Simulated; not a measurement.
# H₅N₂NbO₂: one molecule under many settings, part 2 of 2

Gaussian basis; the settings change from run to run. Earlier steps stand in the parts before.

### 7 B97/def2-mTZVP

Options: multiplicity 3, a point charge of 0.50 e beside it, relativity set to scalar, the search for lower states set to off.

in.yaml reads:

```yaml
crystal:
  periodic: [false, false, false]
  atoms:
    - {symbol: N, position_ang: [-1.241156, 0.488394, -1.015436]}
    - {symbol: Nb, position_ang: [0.022278, 0.214090, 0.161507]}
    - {symbol: N, position_ang: [0.716316, -1.580548, -0.289712]}
    - {symbol: O, position_ang: [-0.666710, 0.242921, 1.944466]}
    - {symbol: O, position_ang: [1.404242, 1.527371, 0.021372]}
    - {symbol: H, position_ang: [-1.981940, 0.716201, -1.659844]}
    - {symbol: H, position_ang: [1.466441, -2.028080, 0.219012]}
    - {symbol: H, position_ang: [0.393035, -2.175676, -1.035122]}
    - {symbol: H, position_ang: [-1.564558, 0.310735, 2.266942]}
    - {symbol: H, position_ang: [1.535053, 2.233392, -0.610386]}
basis:
  gaussian: {orbitals: def2-mTZVP, point_charges: [{charge: 0.50, position_ang: [5.262, 0.229, 0.703]}]}
magnetization: {spin_polarized: true, initial_magnetization: 2}
hamiltonian: {xc: {name: B97}, pseudopotentials: {relativity: scalar}}
scf: {lower_state_search: off}
output: {forces: true}
```

On the command line:

```console
$ dft run in.yaml --threads 4 --pin off --events-out ev --progress --plain --max-ram 10444MiB
```

The program printed, cut to the lines that bear on the results:

```text
Functional definition: B97
  name "B97"
  cite "Becke, J. Chem. Phys. 107, 8554 (1997) doi:10.1063/1.475007"
[...]
      + integral(e_c_pw_opposite_spin*poly(b97_u_opposite, cos0, cos1, cos2))
[...]
1158 factors; their error is unknown
[...]
mean field -8709.87037207 eV, -320.0818324113 hartree, gradient 5.6e-6 eV, S^2 2.004975; 0 other end points of the search recorded, 0 dependent functions left out
[...]
reference -8709.87043200 eV, -320.0818346137 hartree; 25, 23 occupied and 109, 111 virtual orbitals, 1158 factors
Total energy: -8709.87043200 eV, -320.0818346137 hartree
Relativity: scalar
Atom 0 at    -1.241156     0.488394    -1.015436 Å, force    -7.462494     2.092963    -6.728392 eV/Å
Atom 1 at     0.022278     0.214090     0.161507 Å, force     7.018168    -2.787781     6.412188 eV/Å
Atom 2 at     0.716316    -1.580548    -0.289712 Å, force     0.307515     0.324709     0.308256 eV/Å
Atom 3 at    -0.666710     0.242921     1.944466 Å, force    -0.293279     0.190506     0.887853 eV/Å
Atom 4 at     1.404242     1.527371     0.021372 Å, force     1.092617     1.003272    -0.009267 eV/Å
Atom 5 at    -1.981940     0.716201    -1.659844 Å, force    -0.291041    -0.047768    -0.332773 eV/Å
Atom 6 at     1.466441    -2.028080     0.219012 Å, force     0.150038    -0.379671     0.010359 eV/Å
Atom 7 at     0.393035    -2.175676    -1.035122 Å, force    -0.179951    -0.403200    -0.366554 eV/Å
Atom 8 at    -1.564558     0.310735     2.266942 Å, force    -0.366172    -0.189049     0.164709 eV/Å
Atom 9 at     1.535053     2.233392    -0.610386 Å, force     0.107142     0.162725    -0.339111 eV/Å
Dipole moment:    -0.676000     0.046332    -0.539264 e Å
Checks for a lower state left out: stability, starts, cluster_reference, orbital_swaps, neighbouring_geometries, increment
```

Run time: 6 s. Hardware: 4 threads of Intel Xeon Platinum 8488C, shared host.

Largest force 10.264 eV/Å, dipole 4.16 D, ⟨S²⟩ 2.005.

### 8 BLYP/x2c-TZVPPall

This run has atoms shaken by 0.15 Å, D4 dispersion.

in.yaml reads:

```yaml
crystal:
  periodic: [false, false, false]
  atoms:
    - {symbol: N, position_ang: [-1.103411, 0.568394, -0.691322]}
    - {symbol: Nb, position_ang: [0.059824, 0.332705, 0.341770]}
    - {symbol: N, position_ang: [0.722503, -1.654441, -0.593755]}
    - {symbol: O, position_ang: [-0.733230, 0.203963, 1.903163]}
    - {symbol: O, position_ang: [1.531598, 1.355857, 0.003238]}
    - {symbol: H, position_ang: [-1.904455, 0.621763, -1.554264]}
    - {symbol: H, position_ang: [1.622197, -2.063759, 0.275743]}
    - {symbol: H, position_ang: [0.227012, -2.354527, -1.010095]}
    - {symbol: H, position_ang: [-1.584276, 0.155109, 2.308569]}
    - {symbol: H, position_ang: [1.483601, 2.104968, -0.558961]}
basis:
  gaussian: {orbitals: x2c-TZVPPall}
hamiltonian: {xc: {name: BLYP}, dispersion: d4}
```

Launched as before.

The program printed:

```text
Functional definition: BLYP
  name "BLYP"
  cite "Becke, Phys. Rev. A 38, 3098 (1988) doi:10.1103/PhysRevA.38.3098"
  cite "Lee, Yang & Parr, Phys. Rev. B 37, 785 (1988) doi:10.1103/PhysRevB.37.785"
  parameter beta = 0.0042
  parameter a = 0.04918
  parameter b = 0.132
  parameter c = 0.2533
  parameter d = 0.349
  exchange = b88_x(beta = beta)
  correlation = lyp_c(a = a, b = b, c = c, d = d)
1439 factors; their error is unknown
mean field evaluation 1: about -111064.4735 eV, gradient 1.5e2 eV
mean field evaluation 2: about -110823.8217 eV, gradient 3.3e2 eV
mean field evaluation 4: about -111095.8620 eV, gradient 5.2e1 eV
mean field evaluation 8: about -111101.1692 eV, gradient 2.0e0 eV
mean field evaluation 16: about -111101.1652 eV, gradient 9.6e-3 eV
mean field -111101.16521572 eV, -4082.8925146032 hartree, gradient 6.9e-5 eV, S^2 0.000000; 0 other end points of the search recorded, 0 dependent functions left out
reference -111101.16566128 eV, -4082.8925309771 hartree; 38, 38 occupied and 235, 235 virtual orbitals, 1439 factors
Total energy: -111101.64983519 eV, -4082.9103240402 hartree
Relativity: scalar
```

Wall time 2.4 s (4 threads of Intel Xeon Platinum 8488C, shared host).

### 9 wB97X/def2-SVPD

This run has charge -1, multiplicity 2, restricted open-shell orbitals.

in.yaml reads:

```yaml
crystal:
  periodic: [false, false, false]
  atoms:
    - {symbol: N, position_ang: [-1.241156, 0.488394, -1.015436]}
    - {symbol: Nb, position_ang: [0.022278, 0.214090, 0.161507]}
    - {symbol: N, position_ang: [0.716316, -1.580548, -0.289712]}
    - {symbol: O, position_ang: [-0.666710, 0.242921, 1.944466]}
    - {symbol: O, position_ang: [1.404242, 1.527371, 0.021372]}
    - {symbol: H, position_ang: [-1.981940, 0.716201, -1.659844]}
    - {symbol: H, position_ang: [1.466441, -2.028080, 0.219012]}
    - {symbol: H, position_ang: [0.393035, -2.175676, -1.035122]}
    - {symbol: H, position_ang: [-1.564558, 0.310735, 2.266942]}
    - {symbol: H, position_ang: [1.535053, 2.233392, -0.610386]}
basis:
  gaussian: {orbitals: def2-SVPD}
total_charge: -1
magnetization: {spin_polarized: false, initial_magnetization: 1}
hamiltonian: {xc: {name: wB97X}}
```

Same command.

The program printed, cut to the lines that bear on the results:

```text
Functional definition: wB97X
  name "wB97X"
  cite "Chai & Head-Gordon, J. Chem. Phys. 128, 084106 (2008) doi:10.1063/1.2834918"
  cite "Becke, J. Chem. Phys. 107, 8554 (1997) doi:10.1063/1.475007"
[...]
  # The coefficients of nought are those of the uniform gas.
[...]
      + exact_x_lr(omega)
[...]
      + integral(e_c_pw_opposite_spin*poly(b97_u_opposite, 1, cos1, cos2, cos3, cos4))
1362 factors; their error is unknown
500 factors; integrals over basis functions are off by at most 5.7e-6 eV
[...]
mean field -8702.26124072 eV, -319.8022019921 hartree, gradient 2.1e-6 eV, S^2 0.750000; 13 other end points of the search recorded, 0 dependent functions left out
reference -8702.26120462 eV, -319.8022006653 hartree; 25, 24 occupied and 135, 136 virtual orbitals, 1362 factors
Total energy: -8702.26120462 eV, -319.8022006653 hartree
```

Wall time 45 s (4 threads of Intel Xeon Platinum 8488C, shared host); peak memory 1 GiB.

### 10 revPBE/def2-SVPD

This run has charge -1, multiplicity 2, atoms shaken by 0.15 Å.

in.yaml reads:

```yaml
crystal:
  periodic: [false, false, false]
  atoms:
    - {symbol: N, position_ang: [-1.129353, 0.334164, -0.818237]}
    - {symbol: Nb, position_ang: [0.210110, 0.186903, 0.149992]}
    - {symbol: N, position_ang: [0.810923, -1.350606, -0.217108]}
    - {symbol: O, position_ang: [-0.678897, -0.020844, 1.780779]}
    - {symbol: O, position_ang: [1.271387, 1.483367, 0.041651]}
    - {symbol: H, position_ang: [-2.038587, 1.047983, -1.634564]}
    - {symbol: H, position_ang: [1.315288, -1.971787, 0.353361]}
    - {symbol: H, position_ang: [0.252447, -1.981542, -1.142579]}
    - {symbol: H, position_ang: [-1.452535, 0.646924, 2.186221]}
    - {symbol: H, position_ang: [1.448374, 2.263465, -0.600548]}
basis:
  gaussian: {orbitals: def2-SVPD}
total_charge: -1
magnetization: {spin_polarized: true, initial_magnetization: 1}
hamiltonian: {xc: {name: revPBE}}
output: {forces: true}
```

Same command.

The program printed, cut to the lines that bear on the results:

```text
Functional definition: revPBE
  name "revPBE"
  cite "Zhang & Yang, Phys. Rev. Lett. 80, 890 (1998) doi:10.1103/PhysRevLett.80.890"
  cite "Perdew, Burke & Ernzerhof, Phys. Rev. Lett. 77, 3865 (1996) doi:10.1103/PhysRevLett.77.3865"
[...]
1317 factors; their error is unknown
[...]
mean field -8698.12523014 eV, -319.6502064066 hartree, gradient 2.0e-5 eV, S^2 0.751932; 8 other end points of the search recorded, 0 dependent functions left out
[...]
reference -8698.12530674 eV, -319.6502092217 hartree; 25, 24 occupied and 135, 136 virtual orbitals, 1317 factors
Total energy: -8698.12530674 eV, -319.6502092217 hartree
Atom 0 at    -1.129353     0.334164    -0.818237 Å, force    -7.636871     3.155139    -7.424948 eV/Å
Atom 1 at     0.210110     0.186903     0.149992 Å, force    -7.362954     2.362543     5.978349 eV/Å
Atom 2 at     0.810923    -1.350606    -0.217108 Å, force     2.160224   -13.537914    -7.465980 eV/Å
Atom 3 at    -0.678897    -0.020844     1.780779 Å, force    -3.907899     2.256408     5.629672 eV/Å
Atom 4 at     1.271387     1.483367     0.041651 Å, force     8.268385    10.560015    -2.208895 eV/Å
Atom 5 at    -2.038587     1.047983    -1.634564 Å, force     2.204607    -1.766705     2.018390 eV/Å
Atom 6 at     1.315288    -1.971787     0.353361 Å, force     1.312939    -1.464109     0.823965 eV/Å
Atom 7 at     0.252447    -1.981542    -1.142579 Å, force     2.191496     1.819908     3.355246 eV/Å
Atom 8 at    -1.452535     0.646924     2.186221 Å, force     2.852985    -2.570480    -1.707549 eV/Å
Atom 9 at     1.448374     2.263465    -0.600548 Å, force    -0.082912    -0.814805     1.001750 eV/Å
Dipole moment:     0.333102    -0.559662     0.391833 e Å
```

It took 7.5 s on 4 threads of Intel Xeon Platinum 8488C, shared host.

Largest force 15.610 eV/Å, ⟨S²⟩ 0.752.

### 11 All runs side by side

```
               level  charge  multiplicity               geometry  functions  energy (eV)   time
      B3LYP/def2-SVP       1             2                relaxed        112    -8696.659    8 s
      CCSD/def2-TZVP       0             1                relaxed        194    -8693.132   25 s
   revPBE/def2-TZVPD       0             1                 shaken        239    -8711.747  2.1 s
     B2PLYP/def2-SVP       0             1                relaxed        112    -8695.144  2.3 s
rPW86-PBE/def2-TZVPD       0             1                relaxed        239    -8726.767    6 s
      B97/def2-mTZVP       0             3  relaxed, point charge        134    -8709.870    6 s
   BLYP/x2c-TZVPPall       0             1                 shaken        273  -111101.650  2.4 s
     wB97X/def2-SVPD      -1             2                relaxed        160    -8702.261   45 s
    revPBE/def2-SVPD      -1             2                 shaken        160    -8698.125  7.5 s
```

### 12 Summary of results

This closing draws on all 2 parts.

| quantity | value |
| --- | --- |
| runs | 9 |
| quickest | revPBE/def2-TZVPD, 2.1 s |
| slowest | wB97X/def2-SVPD, 45 s |
| spread of total energies, same state and geometry | 33.6 eV |
| dipole, same state and geometry | 1.16 to 1.66 D |

What this shows: wB97X/def2-SVPD took 21 times as long as revPBE/def2-TZVPD. The jobs differ in tasks and options as well as level. At the PBE0-D4/def2-TZVP geometry and in the same state, the sound runs without point charges leave forces up to 1.09 eV/Å (rPW86-PBE/def2-TZVPD), against 9.5 eV/Å where the atoms were moved.
